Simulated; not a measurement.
**BF2H3Si: single points with varied inputs**

How do the results and run time of BF2H3Si respond when the settings are drawn wide?

Computed with an electronic-structure code, Gaussian basis. Level: the settings change from run to run.

**1. The molecule**

The geometry comes from an earlier relaxation with PBE0-D4 in a triple-zeta def2 set; it is a stationary point, not always the lowest conformer.

SMILES `B[SiH](F)F`, 7 atoms, charge 0, spin multiplicity 1.

Atoms are counted from 1 here; the program's logs count them from 0.

Bond lengths: B1–Si2 2.012 Å, B1–H5 1.194 Å, B1–H6 1.194 Å, Si2–F3 1.594 Å, Si2–F4 1.594 Å, Si2–H7 1.486 Å. Angles: Si2–B1–H5 120.9°, Si2–B1–H6 120.9°, H5–B1–H6 118.1°, B1–Si2–F3 111.5°, B1–Si2–F4 111.5°, B1–Si2–H7 112.5°, F3–Si2–F4 106.1°, F3–Si2–H7 107.5°, F4–Si2–H7 107.5°.

As a file:

```xyz
7
charge 0, multiplicity 1
B    -0.75193    0.94441   -0.08358
Si    0.51445   -0.61453    0.03658
F     0.60461   -1.17951    1.52436
F     0.02828   -1.83254   -0.86942
H    -1.34625    1.17525   -1.09318
H    -0.88095    1.70128    0.83094
H     1.89289   -0.26246   -0.39142
```

**2. SVWN5/cc-pVDZ**

Set apart from the defaults: multiplicity 3, atoms shaken by 0.03 Å, high accuracy, the search for lower states set to light.

Contents of in.yaml:

```yaml
crystal:
  periodic: [false, false, false]
  atoms:
    - {symbol: B, position_ang: [-0.782758, 1.039176, -0.067482]}
    - {symbol: Si, position_ang: [0.497367, -0.666138, 0.053468]}
    - {symbol: F, position_ang: [0.626671, -1.199860, 1.515318]}
    - {symbol: F, position_ang: [0.019217, -1.853996, -0.870490]}
    - {symbol: H, position_ang: [-1.397380, 1.193881, -1.120756]}
    - {symbol: H, position_ang: [-0.917048, 1.689554, 0.784531]}
    - {symbol: H, position_ang: [1.898011, -0.258007, -0.422414]}
basis:
  gaussian: {orbitals: cc-pVDZ}
magnetization: {spin_polarized: true, initial_magnetization: 2}
hamiltonian: {xc: {name: SVWN5}}
accuracy: high
scf: {lower_state_search: light}
```

Command:

```console
$ dft run in.yaml --threads 2 --pin off --events-out ev --progress --plain --max-ram 4352MiB
```

Standard output:

```text
Functional definition: SVWN5
  name "SVWN5"
  cite "Dirac, Proc. Camb. Phil. Soc. 26, 376 (1930) doi:10.1017/S0305004100016108"
  cite "Slater, Phys. Rev. 81, 385 (1951) doi:10.1103/PhysRev.81.385"
  cite "Vosko, Wilk & Nusair, Can. J. Phys. 58, 1200 (1980) doi:10.1139/p80-159"
  exchange = slater_x
  correlation = vwn5_c
1659 factors; integrals over basis functions are off by at most 3.2e-9 eV
mean field evaluation 1: about -13955.5958 eV, gradient 3.0e1 eV
mean field evaluation 2: about -13941.7975 eV, gradient 5.3e1 eV
mean field evaluation 4: about -13960.2014 eV, gradient 3.5e0 eV
mean field evaluation 8: about -13960.3022 eV, gradient 5.5e-1 eV
mean field evaluation 16: about -13960.3040 eV, gradient 1.4e-4 eV
mean field -13960.30401933 eV, -513.0317100765 hartree, gradient 7.0e-8 eV, S^2 2.002950; 1 other end points of the search recorded, 0 dependent functions left out
reference -13960.30402261 eV, -513.0317101971 hartree; 21, 19 occupied and 54, 56 virtual orbitals, 1659 factors
Total energy: -13960.30402261 eV, -513.0317101971 hartree
```

It took 2.2 s on 2 threads of Arm Neoverse V1, shared host.

⟨S²⟩ 2.003.

**3. B2PLYP/pcseg-2**

Options: charge +1, multiplicity 2.

Contents of in.yaml:

```yaml
crystal:
  periodic: [false, false, false]
  atoms:
    - {symbol: B, position_ang: [-0.751928, 0.944410, -0.083577]}
    - {symbol: Si, position_ang: [0.514445, -0.614527, 0.036582]}
    - {symbol: F, position_ang: [0.604614, -1.179509, 1.524363]}
    - {symbol: F, position_ang: [0.028281, -1.832535, -0.869416]}
    - {symbol: H, position_ang: [-1.346252, 1.175248, -1.093179]}
    - {symbol: H, position_ang: [-0.880946, 1.701275, 0.830942]}
    - {symbol: H, position_ang: [1.892887, -0.262462, -0.391415]}
basis:
  gaussian: {orbitals: pcseg-2}
total_charge: 1
magnetization: {spin_polarized: true, initial_magnetization: 1}
hamiltonian: {xc: {name: B2PLYP}}
```

The command is unchanged.

Standard output, cut to the lines that bear on the results:

```text
Functional definition: B2PLYP
  name "B2PLYP"
  cite "Grimme, J. Chem. Phys. 124, 034108 (2006) doi:10.1063/1.2148954"
  cite "Becke, Phys. Rev. A 38, 3098 (1988) doi:10.1103/PhysRevA.38.3098"
  cite "Lee, Yang & Parr, Phys. Rev. B 37, 785 (1988) doi:10.1103/PhysRevB.37.785"
[...]
996 factors; integrals over basis functions are off by at most 1.2e-3 eV
[...]
mean field -14017.66707825 eV, -515.1397636098 hartree, gradient 5.9e-6 eV, S^2 0.764041; 0 other end points of the search recorded, 0 dependent functions left out
8 core orbitals not correlated: weight in the atoms' cores, before any rotation towards them, 1.000 or more for the frozen orbitals, at most 0.000 for the correlated occupied ones
reference -14017.66723385 eV, -515.1397693280 hartree; 12, 11 occupied and 146, 147 virtual orbitals, 996 factors
second order -22.19264423 eV of doubles, -0.00000000 eV of singles
Total energy: -14023.65924779 eV, -515.3599717788 hartree
```

It took 6.5 s on 2 threads of Arm Neoverse V1, shared host; peak memory 0.47 GiB.

⟨S²⟩ 0.764.

**4. wB97X-V/aug-pcseg-2**

Set apart from the defaults: atoms shaken by 0.15 Å, high accuracy, the search for lower states set to light.

Contents of in.yaml:

```yaml
crystal:
  periodic: [false, false, false]
  atoms:
    - {symbol: B, position_ang: [-0.880558, 1.140375, 0.049152]}
    - {symbol: Si, position_ang: [0.364778, -0.688044, 0.094637]}
    - {symbol: F, position_ang: [0.613965, -1.307560, 1.486820]}
    - {symbol: F, position_ang: [0.153932, -1.909505, -0.992904]}
    - {symbol: H, position_ang: [-1.360659, 1.174570, -1.182934]}
    - {symbol: H, position_ang: [-1.035788, 1.681782, 1.125374]}
    - {symbol: H, position_ang: [1.886927, -0.341916, -0.395098]}
basis:
  gaussian: {orbitals: aug-pcseg-2}
hamiltonian: {xc: {name: wB97X-V}}
accuracy: high
scf: {lower_state_search: light}
```

The command is unchanged.

Standard output, cut to the lines that bear on the results:

```text
Functional definition: wB97X-V
  name "wB97X-V"
  cite "Mardirossian & Head-Gordon, Phys. Chem. Chem. Phys. 16, 9904 (2014) doi:10.1039/C3CP54374A"
  cite "Becke, J. Chem. Phys. 107, 8554 (1997) doi:10.1063/1.475007"
  cite "Vydrov & Van Voorhis, J. Chem. Phys. 133, 244103 (2010) doi:10.1063/1.3521275"
[...]
      + integral(e_c_pw_opposite_spin*poly(b97_u_opposite, cos0, cos1)) + vv10(b, c)
4043 factors; integrals over basis functions are off by at most 4.0e-9 eV
753 factors; integrals over basis functions are off by at most 2.0e-9 eV
[...]
mean field -14037.59386775 eV, -515.8720596169 hartree, gradient 9.7e-8 eV, S^2 0.000000; 0 other end points of the search recorded, 0 dependent functions left out
reference -14037.59386742 eV, -515.8720596048 hartree; 20, 20 occupied and 237, 237 virtual orbitals, 4043 factors
Total energy: -14037.59386742 eV, -515.8720596048 hartree
```

It took 71 s on 2 threads of Arm Neoverse V1, shared host; peak memory 2.4 GiB.

**5. PBE-QIDH/cc-pVDZ**

Set apart from the defaults: a grid of angular degree 23, finite nuclei.

Contents of in.yaml:

```yaml
crystal:
  periodic: [false, false, false]
  atoms:
    - {symbol: B, position_ang: [-0.751928, 0.944410, -0.083577]}
    - {symbol: Si, position_ang: [0.514445, -0.614527, 0.036582]}
    - {symbol: F, position_ang: [0.604614, -1.179509, 1.524363]}
    - {symbol: F, position_ang: [0.028281, -1.832535, -0.869416]}
    - {symbol: H, position_ang: [-1.346252, 1.175248, -1.093179]}
    - {symbol: H, position_ang: [-0.880946, 1.701275, 0.830942]}
    - {symbol: H, position_ang: [1.892887, -0.262462, -0.391415]}
basis:
  gaussian: {orbitals: cc-pVDZ, final_grid: {core_spheres: 8, valence_spheres: 7, degree: 23}, nuclear_model: gaussian}
hamiltonian: {xc: {name: PBE-QIDH}}
```

The command is unchanged.

Standard output, cut to the lines that bear on the results:

```text
Functional definition: PBE-QIDH
  name "PBE-QIDH"
  cite "Brémond, Sancho-García, Pérez-Jiménez & Adamo, J. Chem. Phys. 141, 031101 (2014) doi:10.1063/1.4890314"
  cite "Perdew, Burke & Ernzerhof, Phys. Rev. Lett. 77, 3865 (1996) doi:10.1103/PhysRevLett.77.3865"
[...]
702 factors; integrals over basis functions are off by at most 9.5e-4 eV
[...]
mean field -14018.63356204 eV, -515.1752812338 hartree, gradient 3.0e-6 eV, S^2 0.000000; 0 other end points of the search recorded, 0 dependent functions left out
8 core orbitals not correlated: weight in the atoms' cores, before any rotation towards them, 1.000 or more for the frozen orbitals, at most 0.000 for the correlated occupied ones
reference -14018.63357038 eV, -515.1752815404 hartree; 12, 12 occupied and 55, 55 virtual orbitals, 702 factors
second order -16.61095049 eV of doubles, -0.00000000 eV of singles
Total energy: -14024.17055388 eV, -515.3787619309 hartree
```

Wall time 0.9 s (2 threads of Arm Neoverse V1, shared host).

**6. wB97X-V/pcseg-2**

Set apart from the defaults: charge -1, multiplicity 2, density fitting with cc-pVTZ-jkfit, a grid of angular degree 23, the search for lower states set to light.

Changes to in.yaml since step 5:

```diff
@@ -11,3 +11,7 @@
 basis:
-  gaussian: {orbitals: cc-pVDZ, final_grid: {core_spheres: 8, valence_spheres: 7, degree: 23}, nuclear_model: gaussian}
-hamiltonian: {xc: {name: PBE-QIDH}}
+  gaussian: {orbitals: pcseg-2, fitting: {mean_field: cc-pVTZ-jkfit}, final_grid: {core_spheres: 8, valence_spheres: 7, degree: 23}}
+total_charge: -1
+magnetization: {spin_polarized: true, initial_magnetization: 1}
+hamiltonian: {xc: {name: wB97X-V}}
+scf: {lower_state_search: light}
+output: {forces: true}
```

Launched as before.

Standard output, cut to the lines that bear on the results:

```text
Functional definition: wB97X-V
  name "wB97X-V"
  cite "Mardirossian & Head-Gordon, Phys. Chem. Chem. Phys. 16, 9904 (2014) doi:10.1039/C3CP54374A"
  cite "Becke, J. Chem. Phys. 107, 8554 (1997) doi:10.1063/1.475007"
  cite "Vydrov & Van Voorhis, J. Chem. Phys. 133, 244103 (2010) doi:10.1063/1.3521275"
[...]
      + integral(e_c_pw_opposite_spin*poly(b97_u_opposite, cos0, cos1)) + vv10(b, c)
448 factors; integrals over basis functions are off by at most 8.2e-1 eV
448 factors; integrals over basis functions are off by at most 7.3e-6 eV
[...]
mean field -14039.58248033 eV, -515.9451397815 hartree, gradient 4.4e-5 eV, S^2 0.752216; 0 other end points of the search recorded, 0 dependent functions left out
[...]
reference -14039.58248005 eV, -515.9451397712 hartree; 21, 20 occupied and 145, 146 virtual orbitals, 448 factors
Total energy: -14039.58248005 eV, -515.9451397712 hartree
Atom 0 at    -0.751928     0.944410    -0.083577 Å, force     0.732893    -1.013996     0.099732 eV/Å
Atom 1 at     0.514445    -0.614527     0.036582 Å, force    -1.870953     3.272611    -0.441382 eV/Å
Atom 2 at     0.604614    -1.179509     1.524363 Å, force     0.561917    -0.747676     0.903607 eV/Å
Atom 3 at     0.028281    -1.832535    -0.869416 Å, force     0.205883    -1.150214    -0.571456 eV/Å
Atom 4 at    -1.346252     1.175248    -1.093179 Å, force    -0.191228     0.052658    -0.385337 eV/Å
Atom 5 at    -0.880946     1.701275     0.830942 Å, force    -0.013127     0.253848     0.350834 eV/Å
Atom 6 at     1.892887    -0.262462    -0.391415 Å, force     0.574615    -0.667231     0.044002 eV/Å
Dipole moment:     0.649926    -0.910649     0.091768 e Å
```

It took 4.9 s on 2 threads of Arm Neoverse V1, shared host.

Largest force 3.795 eV/Å, ⟨S²⟩ 0.752.

**7. r2SCAN0/pcseg-2**

This run has atoms shaken by 0.15 Å.

Contents of in.yaml:

```yaml
crystal:
  periodic: [false, false, false]
  atoms:
    - {symbol: B, position_ang: [-0.650349, 0.852893, -0.177406]}
    - {symbol: Si, position_ang: [0.569827, -0.561324, -0.015853]}
    - {symbol: F, position_ang: [0.596595, -1.366684, 1.892852]}
    - {symbol: F, position_ang: [-0.164286, -1.886071, -0.643761]}
    - {symbol: H, position_ang: [-1.402722, 1.258613, -1.207389]}
    - {symbol: H, position_ang: [-0.985445, 1.539708, 0.790479]}
    - {symbol: H, position_ang: [1.999621, -0.283725, -0.310846]}
basis:
  gaussian: {orbitals: pcseg-2}
hamiltonian: {xc: {name: r2SCAN0}}
output: {forces: true}
```

Launched as before.

Standard output, cut to the lines that bear on the results:

```text
Functional definition: r2SCAN0
  name "r2SCAN0"
  cite "Bursch, Neugebauer, Ehlert & Grimme, J. Chem. Phys. 156, 134105 (2022) doi:10.1063/5.0086040"
  cite "Furness, Kaplan, Ning, Perdew & Sun, J. Phys. Chem. Lett. 11, 8208 (2020) doi:10.1021/acs.jpclett.0c02405"
  cite "Furness, Kaplan, Ning, Perdew & Sun, J. Phys. Chem. Lett. 11, 9248 (2020) doi:10.1021/acs.jpclett.0c03077"
  parent r2scan
[...]
939 factors; their error is unknown
[...]
mean field -14034.91485741 eV, -515.7736078029 hartree, gradient 7.0e-5 eV, S^2 0.000000; 0 other end points of the search recorded, 0 dependent functions left out
[...]
reference -14034.91487009 eV, -515.7736082689 hartree; 20, 20 occupied and 146, 146 virtual orbitals, 939 factors
Total energy: -14034.91487009 eV, -515.7736082689 hartree
Atom 0 at    -0.650349     0.852893    -0.177406 Å, force    -3.682211     3.397007    -0.804440 eV/Å
Atom 1 at     0.569827    -0.561324    -0.015853 Å, force     0.224612    -5.351541     3.887816 eV/Å
Atom 2 at     0.596595    -1.366684     1.892852 Å, force     0.064989     2.293886    -4.425230 eV/Å
Atom 3 at    -0.164286    -1.886071    -0.643761 Å, force     1.368406     1.763944     0.360180 eV/Å
Atom 4 at    -1.402722     1.258613    -1.207389 Å, force     1.799784    -1.106270     1.630413 eV/Å
Atom 5 at    -0.985445     1.539708     0.790479 Å, force     0.546578    -0.631046    -0.601620 eV/Å
Atom 6 at     1.999621    -0.283725    -0.310846 Å, force    -0.322158    -0.365980    -0.047119 eV/Å
Dipole moment:     0.097147     0.739356    -0.669236 e Å
```

Wall time 4.3 s (2 threads of Arm Neoverse V1, shared host).

Largest force 6.619 eV/Å, dipole 4.81 D.

**8. HSE06/6-31G***

Set apart from the defaults: multiplicity 3, D3(BJ) with three-body dispersion.

Contents of in.yaml:

```yaml
crystal:
  periodic: [false, false, false]
  atoms:
    - {symbol: B, position_ang: [-0.751928, 0.944410, -0.083577]}
    - {symbol: Si, position_ang: [0.514445, -0.614527, 0.036582]}
    - {symbol: F, position_ang: [0.604614, -1.179509, 1.524363]}
    - {symbol: F, position_ang: [0.028281, -1.832535, -0.869416]}
    - {symbol: H, position_ang: [-1.346252, 1.175248, -1.093179]}
    - {symbol: H, position_ang: [-0.880946, 1.701275, 0.830942]}
    - {symbol: H, position_ang: [1.892887, -0.262462, -0.391415]}
basis:
  gaussian: {orbitals: "6-31G*"}
magnetization: {spin_polarized: true, initial_magnetization: 2}
hamiltonian: {xc: {name: HSE06}, dispersion: d3bjatm}
output: {forces: true}
```

Launched as before.

Standard output, cut to the lines that bear on the results:

```text
Functional definition: HSE06
  name "HSE06"
  cite "Heyd, Scuseria & Ernzerhof, J. Chem. Phys. 118, 8207 (2003) doi:10.1063/1.1564060"
  cite "Krukau, Vydrov, Izmaylov & Scuseria, J. Chem. Phys. 125, 224106 (2006) doi:10.1063/1.2404663"
  cite "Heyd & Scuseria, J. Chem. Phys. 120, 7274 (2004) doi:10.1063/1.1668634"
  cite "Ernzerhof & Perdew, J. Chem. Phys. 109, 3313 (1998) doi:10.1063/1.476928"
  cite "Perdew, Burke & Ernzerhof, Phys. Rev. Lett. 77, 3865 (1996) doi:10.1103/PhysRevLett.77.3865"
  parent pbe
[...]
  # The whole range is PBE's own exchange, as in plane waves. The composition of these papers is wPBEh.
[...]
652 factors; integrals over basis functions are off by at most 8.5e-4 eV
87 factors; integrals over basis functions are off by at most 3.3e-7 eV
[...]
mean field -14024.74045334 eV, -515.3997053497 hartree, gradient 2.9e-5 eV, S^2 2.005224; 0 other end points of the search recorded, 0 dependent functions left out
[...]
reference -14024.74048775 eV, -515.3997066142 hartree; 21, 19 occupied and 49, 51 virtual orbitals, 652 factors
Total energy: -14024.80964859 eV, -515.4022482284 hartree
Atom 0 at    -0.751928     0.944410    -0.083577 Å, force    -1.139861     1.439707    -0.118287 eV/Å
Atom 1 at     0.514445    -0.614527     0.036582 Å, force     0.028927    -0.576630     0.151167 eV/Å
Atom 2 at     0.604614    -1.179509     1.524363 Å, force    -0.037719     0.282963     0.032471 eV/Å
Atom 3 at     0.028281    -1.832535    -0.869416 Å, force    -0.081471     0.234210    -0.145591 eV/Å
Atom 4 at    -1.346252     1.175248    -1.093179 Å, force     0.404396    -0.962207    -0.670785 eV/Å
Atom 5 at    -0.880946     1.701275     0.830942 Å, force     0.761323    -0.558984     0.804623 eV/Å
Atom 6 at     1.892887    -0.262462    -0.391415 Å, force     0.064405     0.140940    -0.053597 eV/Å
Dipole moment:     0.322952     0.027964    -0.085446 e Å
```

It took 2.5 s on 2 threads of Arm Neoverse V1, shared host.

Largest force 1.840 eV/Å, dipole 1.61 D, ⟨S²⟩ 2.005.

**9. MP2/6-31++G****

Options: finite nuclei, correlated electrons set to all.

Changes to in.yaml since step 8:

```diff
@@ -11,5 +11,5 @@
 basis:
-  gaussian: {orbitals: "6-31G*"}
-magnetization: {spin_polarized: true, initial_magnetization: 2}
-hamiltonian: {xc: {name: HSE06}, dispersion: d3bjatm}
+  gaussian: {orbitals: "6-31++G**", nuclear_model: gaussian}
+hamiltonian: {xc: {name: HF}}
+correlation: {method: mp2, electrons: all}
 output: {forces: true}
```

Same command.

Standard output, cut to the lines that bear on the results:

```text
Functional definition: HF
  name "HF"
  cite "Fock, Z. Phys. 61, 126 (1930) doi:10.1007/BF01340294"
  parent pbe
[...]
827 factors; integrals over basis functions are off by at most 1.2e-3 eV
[...]
mean field -13995.69791777 eV, -514.3324118531 hartree, gradient 4.6e-6 eV, S^2 0.000000; 0 other end points of the search recorded, 0 dependent functions left out
reference -13995.69791777 eV, -514.3324118531 hartree; 20, 20 occupied and 78, 78 virtual orbitals, 827 factors
second order -14.86467992 eV of doubles, -0.00000000 eV of singles
[...]
Total energy: -14010.56259768 eV, -514.8786787643 hartree
Atom 0 at    -0.751928     0.944410    -0.083577 Å, force    -0.166220     0.214190    -0.018240 eV/Å
Atom 1 at     0.514445    -0.614527     0.036582 Å, force     0.602383     1.314997    -0.502983 eV/Å
Atom 2 at     0.604614    -1.179509     1.524363 Å, force     0.063710    -0.386280     1.109163 eV/Å
Atom 3 at     0.028281    -1.832535    -0.869416 Å, force    -0.370059    -0.878030    -0.691312 eV/Å
Atom 4 at    -1.346252     1.175248    -1.093179 Å, force     0.103028    -0.043913     0.189382 eV/Å
Atom 5 at    -0.880946     1.701275     0.830942 Å, force     0.016709    -0.141658    -0.167802 eV/Å
Atom 6 at     1.892887    -0.262462    -0.391415 Å, force    -0.249552    -0.079307     0.081793 eV/Å
Dipole moment:    -0.027894     0.411506    -0.105568 e Å
```

Wall time 1.6 s (2 threads of Arm Neoverse V1, shared host).

Largest force 1.531 eV/Å, dipole 2.04 D.

**10. B3LYP5/aug-cc-pVDZ**

Options: charge +1, multiplicity 2, restricted open-shell orbitals, the search for lower states set to light.

Changes to in.yaml since step 9:

```diff
@@ -11,5 +11,6 @@
 basis:
-  gaussian: {orbitals: "6-31++G**", nuclear_model: gaussian}
-hamiltonian: {xc: {name: HF}}
-correlation: {method: mp2, electrons: all}
-output: {forces: true}
+  gaussian: {orbitals: aug-cc-pVDZ}
+total_charge: 1
+magnetization: {spin_polarized: false, initial_magnetization: 1}
+hamiltonian: {xc: {name: B3LYP5}}
+scf: {lower_state_search: light}
```

The command is unchanged.

Standard output, cut to the lines that bear on the results:

```text
Functional definition: B3LYP5
  name "B3LYP5"
  cite "Stephens, Devlin, Chabalowski & Frisch, J. Phys. Chem. 98, 11623 (1994) doi:10.1021/j100096a001"
  cite "Becke, Phys. Rev. A 38, 3098 (1988) doi:10.1103/PhysRevA.38.3098"
  cite "Lee, Yang & Parr, Phys. Rev. B 37, 785 (1988) doi:10.1103/PhysRevB.37.785"
  cite "Vosko, Wilk & Nusair, Can. J. Phys. 58, 1200 (1980) doi:10.1139/p80-159"
[...]
1098 factors; their error is unknown
[...]
mean field -14024.53143146 eV, -515.3920239373 hartree, gradient 3.5e-5 eV, S^2 0.750000; 0 other end points of the search recorded, 0 dependent functions left out
reference -14024.53170856 eV, -515.3920341207 hartree; 20, 19 occupied and 103, 104 virtual orbitals, 1098 factors
Total energy: -14024.53170856 eV, -515.3920341207 hartree
```

It took 7.5 s on 2 threads of Arm Neoverse V1, shared host.

**11. All runs side by side**

| level | charge | multiplicity | geometry | functions | energy (eV) | time |
| --- | --- | --- | --- | --- | --- | --- |
| SVWN5/cc-pVDZ | 0 | 3 | shaken | 75 | -13960.304 | 2.2 s |
| B2PLYP/pcseg-2 | 1 | 2 | relaxed | 166 | -14023.659 | 6.5 s |
| wB97X-V/aug-pcseg-2 | 0 | 1 | shaken | 257 | -14037.594 | 71 s |
| PBE-QIDH/cc-pVDZ | 0 | 1 | relaxed | 75 | -14024.171 | 0.9 s |
| wB97X-V/pcseg-2 | -1 | 2 | relaxed | 166 | -14039.582 | 4.9 s |
| r2SCAN0/pcseg-2 | 0 | 1 | shaken | 166 | -14034.915 | 4.3 s |
| HSE06/6-31G* | 0 | 3 | relaxed | 70 | -14024.810 | 2.5 s |
| MP2/6-31++G** | 0 | 1 | relaxed | 98 | -14010.563 | 1.6 s |
| B3LYP5/aug-cc-pVDZ | 1 | 2 | relaxed | 123 | -14024.532 | 7.5 s |

**12. What came out**

```
                                         quantity                      value
                                             runs                          9
                                         quickest    PBE-QIDH/cc-pVDZ, 0.9 s
                                          slowest  wB97X-V/aug-pcseg-2, 71 s
spread of total energies, same state and geometry                    13.6 eV
```

wB97X-V/aug-pcseg-2 took 78 times as long as PBE-QIDH/cc-pVDZ. The jobs differ in tasks and options as well as level. Total energies at one charge and spin differ by 14 eV between levels, so only differences within one level mean anything. At the PBE0-D4/def2-TZVP geometry and in the same state, runs without warnings or point charges leave forces up to 1.53 eV/Å (MP2/6-31++G**), against 6.6 eV/Å where the atoms were moved.
